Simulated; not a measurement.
# CH₆AlNSi: a spread of methods and bases, part 2 of 2

Gaussian basis; the settings change from run to run. The steps go on from the part before.

## 7. SVWN5/def2-TZVPD

Set apart from the defaults: multiplicity 3.

The input, in.yaml:

```yaml
crystal:
  periodic: [false, false, false]
  atoms:
    - {symbol: C, position_ang: [-0.156100, 1.408817, -0.203444]}
    - {symbol: N, position_ang: [0.121695, -0.004957, -0.227922]}
    - {symbol: Al, position_ang: [0.804041, -1.412999, -1.064673]}
    - {symbol: Si, position_ang: [-0.240931, -1.252949, 0.970921]}
    - {symbol: H, position_ang: [0.197170, 1.896472, -1.116124]}
    - {symbol: H, position_ang: [0.333574, 1.898996, 0.646380]}
    - {symbol: H, position_ang: [-1.231398, 1.604712, -0.116507]}
    - {symbol: H, position_ang: [1.538689, -1.672656, -2.439255]}
    - {symbol: H, position_ang: [-1.695779, -1.456220, 1.251213]}
    - {symbol: H, position_ang: [0.412140, -1.060315, 2.302412]}
basis:
  gaussian: {orbitals: def2-TZVPD}
magnetization: {spin_polarized: true, initial_magnetization: 2}
hamiltonian: {xc: {name: SVWN5}}
```

Run with:

```console
$ dft run in.yaml --threads 2 --pin off --events-out ev --progress --plain --max-ram 4352MiB
```

Standard output (excerpt; [...] marks lines left out):

```text
Functional definition: SVWN5
  name "SVWN5"
  cite "Dirac, Proc. Camb. Phil. Soc. 26, 376 (1930) doi:10.1017/S0305004100016108"
  cite "Slater, Phys. Rev. 81, 385 (1951) doi:10.1103/PhysRev.81.385"
  cite "Vosko, Wilk & Nusair, Can. J. Phys. 58, 1200 (1980) doi:10.1139/p80-159"
[...]
1198 factors; their error is unknown
[...]
mean field -17014.23413650 eV, -625.2615718542 hartree, gradient 9.2e-6 eV, S^2 2.004698; 8 other end points of the search recorded, 0 dependent functions left out
reference -17014.23419640 eV, -625.2615740557 hartree; 24, 22 occupied and 190, 192 virtual orbitals, 1198 factors
Total energy: -17014.23419640 eV, -625.2615740557 hartree
```

Run time: 27 s. Hardware: 2 threads of Arm Neoverse V1, shared host; peak memory 0.7 GiB.

⟨S²⟩ 2.005.

## 8. HSE06/def2-SVPD

This run has multiplicity 3, coordinates scaled by 1.05, D4 dispersion.

The input, in.yaml:

```yaml
crystal:
  periodic: [false, false, false]
  atoms:
    - {symbol: C, position_ang: [-0.163906, 1.479258, -0.213616]}
    - {symbol: N, position_ang: [0.127780, -0.005205, -0.239318]}
    - {symbol: Al, position_ang: [0.844243, -1.483649, -1.117906]}
    - {symbol: Si, position_ang: [-0.252978, -1.315596, 1.019467]}
    - {symbol: H, position_ang: [0.207028, 1.991296, -1.171931]}
    - {symbol: H, position_ang: [0.350253, 1.993946, 0.678699]}
    - {symbol: H, position_ang: [-1.292968, 1.684947, -0.122332]}
    - {symbol: H, position_ang: [1.615623, -1.756289, -2.561218]}
    - {symbol: H, position_ang: [-1.780567, -1.529031, 1.313774]}
    - {symbol: H, position_ang: [0.432747, -1.113331, 2.417532]}
basis:
  gaussian: {orbitals: def2-SVPD}
magnetization: {spin_polarized: true, initial_magnetization: 2}
hamiltonian: {xc: {name: HSE06}, dispersion: d4}
output: {forces: true}
```

Same command.

Standard output:

```text
Functional definition: HSE06
  name "HSE06"
  cite "Heyd, Scuseria & Ernzerhof, J. Chem. Phys. 118, 8207 (2003) doi:10.1063/1.1564060"
  cite "Krukau, Vydrov, Izmaylov & Scuseria, J. Chem. Phys. 125, 224106 (2006) doi:10.1063/1.2404663"
  cite "Heyd & Scuseria, J. Chem. Phys. 120, 7274 (2004) doi:10.1063/1.1668634"
  cite "Ernzerhof & Perdew, J. Chem. Phys. 109, 3313 (1998) doi:10.1063/1.476928"
  cite "Perdew, Burke & Ernzerhof, Phys. Rev. Lett. 77, 3865 (1996) doi:10.1103/PhysRevLett.77.3865"
  parent pbe
  parameter a = 0.25
  parameter omega = 0.11/bohr
  # The whole range is PBE's own exchange, as in plane waves. The composition of these papers is wPBEh.
  exchange = pbe_x - a*pbe_x_sr(omega) + a*exact_x_sr(omega)
  correlation = pbe_c
1218 factors; their error is unknown
172 factors; integrals over basis functions are off by at most 7.4e-7 eV
mean field evaluation 1: about -17071.0662 eV, gradient 3.9e1 eV
mean field evaluation 2: about -17020.2222 eV, gradient 9.4e1 eV
mean field evaluation 4: about -17078.6930 eV, gradient 7.8e0 eV
mean field evaluation 8: about -17078.9777 eV, gradient 2.9e-1 eV
mean field evaluation 16: about -17079.0919 eV, gradient 1.2e-3 eV
mean field evaluation 32: about -17079.0794 eV, gradient 1.0e0 eV
mean field -17079.09192655 eV, -627.6450516766 hartree, gradient 1.3e-5 eV, S^2 2.009571; 5 other end points of the search recorded, 0 dependent functions left out
the calculation of the forces begins
reference -17079.09198218 eV, -627.6450537208 hartree; 24, 22 occupied and 112, 114 virtual orbitals, 1218 factors
Total energy: -17079.25667711 eV, -627.6511061478 hartree
Atom 0 at    -0.163906     1.479258    -0.213616 Å, force    -0.075230    -0.145021     0.209156 eV/Å
Atom 1 at     0.127780    -0.005205    -0.239318 Å, force     0.043595    -1.808822     0.597560 eV/Å
Atom 2 at     0.844243    -1.483649    -1.117906 Å, force     1.059159     0.882365    -2.464433 eV/Å
Atom 3 at    -0.252978    -1.315596     1.019467 Å, force    -1.992888     2.321008     3.120528 eV/Å
Atom 4 at     0.207028     1.991296    -1.171931 Å, force    -0.402066    -0.872322     1.161175 eV/Å
Atom 5 at     0.350253     1.993946     0.678699 Å, force    -0.616570    -0.779008    -1.120454 eV/Å
Atom 6 at    -1.292968     1.684947    -0.122332 Å, force     1.440580    -0.392001    -0.118839 eV/Å
Atom 7 at     1.615623    -1.756289    -2.561218 Å, force    -0.060815     0.513264    -0.068548 eV/Å
Atom 8 at    -1.780567    -1.529031     1.313774 Å, force     0.833626     0.239787    -0.392821 eV/Å
Atom 9 at     0.432747    -1.113331     2.417532 Å, force    -0.229392     0.040749    -0.923323 eV/Å
Dipole moment:    -0.058697     0.241004     0.028027 e Å
```

Run time: 13 s. Hardware: 2 threads of Arm Neoverse V1, shared host; peak memory 0.45 GiB.

Largest force 4.370 eV/Å, dipole 1.20 D, ⟨S²⟩ 2.010.

## 9. PBE-QIDH/6-31G

Options: unrestricted orbitals, coordinates scaled by 0.96.

The input, in.yaml:

```yaml
crystal:
  periodic: [false, false, false]
  atoms:
    - {symbol: C, position_ang: [-0.149856, 1.352464, -0.195306]}
    - {symbol: N, position_ang: [0.116827, -0.004759, -0.218805]}
    - {symbol: Al, position_ang: [0.771879, -1.356479, -1.022086]}
    - {symbol: Si, position_ang: [-0.231294, -1.202831, 0.932084]}
    - {symbol: H, position_ang: [0.189283, 1.820614, -1.071479]}
    - {symbol: H, position_ang: [0.320231, 1.823036, 0.620525]}
    - {symbol: H, position_ang: [-1.182142, 1.540523, -0.111847]}
    - {symbol: H, position_ang: [1.477141, -1.605750, -2.341685]}
    - {symbol: H, position_ang: [-1.627947, -1.397971, 1.201164]}
    - {symbol: H, position_ang: [0.395654, -1.017903, 2.210315]}
basis:
  gaussian: {orbitals: 6-31G}
magnetization: {spin_polarized: true, initial_magnetization: 0}
hamiltonian: {xc: {name: PBE-QIDH}}
output: {forces: true}
```

Launched as before.

Standard output (excerpt; [...] marks lines left out):

```text
Functional definition: PBE-QIDH
  name "PBE-QIDH"
  cite "Brémond, Sancho-García, Pérez-Jiménez & Adamo, J. Chem. Phys. 141, 031101 (2014) doi:10.1063/1.4890314"
  cite "Perdew, Burke & Ernzerhof, Phys. Rev. Lett. 77, 3865 (1996) doi:10.1103/PhysRevLett.77.3865"
[...]
729 factors; integrals over basis functions are off by at most 1.8e-4 eV
[...]
mean field -17074.16058419 eV, -627.4638281874 hartree, gradient 5.0e-6 eV, S^2 0.000000; 0 other end points of the search recorded, 0 dependent functions left out
12 core orbitals not correlated: weight in the atoms' cores, before any rotation towards them, 1.000 or more for the frozen orbitals, at most 0.000 for the correlated occupied ones
reference -17074.16059689 eV, -627.4638286542 hartree; 11, 11 occupied and 33, 33 virtual orbitals, 729 factors
second order -8.92649479 eV of doubles, -0.00000000 eV of singles
[...]
Atom 0 at    -0.149856     1.352464    -0.195306 Å, force    -0.101279     0.802862    -0.096837 eV/Å
Atom 1 at     0.116827    -0.004759    -0.218805 Å, force     0.242656     1.782674    -1.161132 eV/Å
Atom 2 at     0.771879    -1.356479    -1.022086 Å, force     1.300911    -1.853453    -1.909944 eV/Å
Atom 3 at    -0.231294    -1.202831     0.932084 Å, force    -0.826396    -2.453348     2.583962 eV/Å
Atom 4 at     0.189283     1.820614    -1.071479 Å, force     0.519271     0.825069    -1.383117 eV/Å
Atom 5 at     0.320231     1.823036     0.620525 Å, force     0.753560     0.835804     1.298310 eV/Å
Atom 6 at    -1.182142     1.540523    -0.111847 Å, force    -1.672261     0.379616     0.114358 eV/Å
Atom 7 at     1.477141    -1.605750    -2.341685 Å, force     0.550211    -0.248472    -1.010247 eV/Å
Atom 8 at    -1.627947    -1.397971     1.201164 Å, force    -1.450416    -0.236008     0.250449 eV/Å
Atom 9 at     0.395654    -1.017903     2.210315 Å, force     0.683743     0.165255     1.314199 eV/Å
Dipole moment:     0.070871     0.094670    -0.177451 e Å
```

Wall time 4.9 s (2 threads of Arm Neoverse V1, shared host).

Largest force 3.658 eV/Å, dipole 1.02 D, ⟨S²⟩ 0.000.

## 10. RPBE/def2-mTZVP

Set apart from the defaults: atoms shaken by 0.15 Å, D3(BJ) with three-body dispersion, high accuracy.

The input, in.yaml:

```yaml
crystal:
  periodic: [false, false, false]
  atoms:
    - {symbol: C, position_ang: [-0.002437, 1.473795, -0.158900]}
    - {symbol: N, position_ang: [-0.195361, 0.262188, -0.387456]}
    - {symbol: Al, position_ang: [0.635469, -1.472090, -1.105100]}
    - {symbol: Si, position_ang: [-0.453156, -1.392611, 0.888919]}
    - {symbol: H, position_ang: [0.095423, 1.769990, -1.227091]}
    - {symbol: H, position_ang: [0.361540, 2.022466, 0.666810]}
    - {symbol: H, position_ang: [-1.130614, 1.618975, 0.004779]}
    - {symbol: H, position_ang: [1.904953, -1.792952, -2.744663]}
    - {symbol: H, position_ang: [-1.909642, -1.450005, 1.205354]}
    - {symbol: H, position_ang: [0.188683, -0.985670, 2.565861]}
basis:
  gaussian: {orbitals: def2-mTZVP}
hamiltonian: {xc: {name: RPBE}, dispersion: d3bjatm}
accuracy: high
```

Same command.

Standard output:

```text
Functional definition: RPBE
  name "RPBE"
  cite "Hammer, Hansen & Nørskov, Phys. Rev. B 59, 7413 (1999) doi:10.1103/PhysRevB.59.7413"
  cite "Perdew, Burke & Ernzerhof, Phys. Rev. Lett. 77, 3865 (1996) doi:10.1103/PhysRevLett.77.3865"
  parameter kappa = 0.804
  parameter beta = 0.06672455060314922
  exchange = rpbe_x(kappa = kappa, mu = beta*pi^2/3)
  correlation = pbe_c(beta = beta)
2079 factors; integrals over basis functions are off by at most 3.7e-9 eV
mean field evaluation 1: about -17071.4560 eV, gradient 9.6e1 eV
mean field evaluation 2: about -16813.0037 eV, gradient 2.3e2 eV
mean field evaluation 4: about -17070.7965 eV, gradient 7.5e1 eV
mean field evaluation 8: about -17093.6374 eV, gradient 1.7e0 eV
mean field evaluation 16: about -17093.6429 eV, gradient 3.9e-3 eV
mean field -17093.64285054 eV, -628.1797882702 hartree, gradient 5.5e-8 eV, S^2 0.000000; 1 other end points of the search recorded, 0 dependent functions left out
reference -17093.64285493 eV, -628.1797884313 hartree; 23, 23 occupied and 77, 77 virtual orbitals, 2079 factors
Total energy: -17095.22075891 eV, -628.2377753331 hartree
```

Wall time 5 s (2 threads of Arm Neoverse V1, shared host); peak memory 0.27 GiB.

## 11. The runs in one table

| level | charge | multiplicity | geometry | functions | energy (eV) | time |
| --- | --- | --- | --- | --- | --- | --- |
| B97M-V/aug-cc-pVTZ | 0 | 1 | relaxed | 330 | -17096.852 | 31 s |
| B3LYP5/def2-SVPD | 0 | 1 | relaxed | 136 | -17089.143 | 3.9 s |
| B97/cc-pVDZ | 0 | 1 | relaxed | 94 | -17122.503 | 38 s |
| rPW86-PBE/6-31G | 0 | 1 | scaled | 56 | -17117.392 | 3.3 s |
| r2SCAN/ANO-RCC-VTZP | 0 | 3 | relaxed | 212 | -17124.197 | 3.3 min |
| SVWN5/def2-TZVPD | 0 | 3 | relaxed | 214 | -17014.234 | 27 s |
| HSE06/def2-SVPD | 0 | 3 | scaled | 136 | -17079.257 | 13 s |
| PBE-QIDH/6-31G | 0 | 1 | scaled | 56 | -17077.136 | 4.9 s |
| RPBE/def2-mTZVP | 0 | 1 | shaken | 100 | -17095.221 | 5 s |

## 12. Results

This closing draws on all 2 parts.

| quantity | value |
| --- | --- |
| runs | 9 |
| quickest | rPW86-PBE/6-31G, 3.3 s |
| slowest | r2SCAN/ANO-RCC-VTZP, 3.3 min |
| spread of total energies, same state and geometry | 33.4 eV |
| dipole, same state and geometry | 1.15 to 1.22 D |

In words: Run time spans a factor of 60, from rPW86-PBE/6-31G to r2SCAN/ANO-RCC-VTZP. The jobs differ in tasks and options as well as level. The totals spread over 33 eV; they can't be compared across methods or bases. Some of these runs are scalar-relativistic and others not, which shifts the totals of all-electron atoms past neon by eV; core potentials, where a basis has them, take the core out of the total altogether. At the PBE0-D4/def2-TZVP geometry and in the same state, runs without warnings or point charges leave forces up to 0.95 eV/Å (B97/cc-pVDZ), against 3.7 eV/Å where the atoms were moved. At that geometry and state the dipole changes by 6 % between the lowest and highest value.
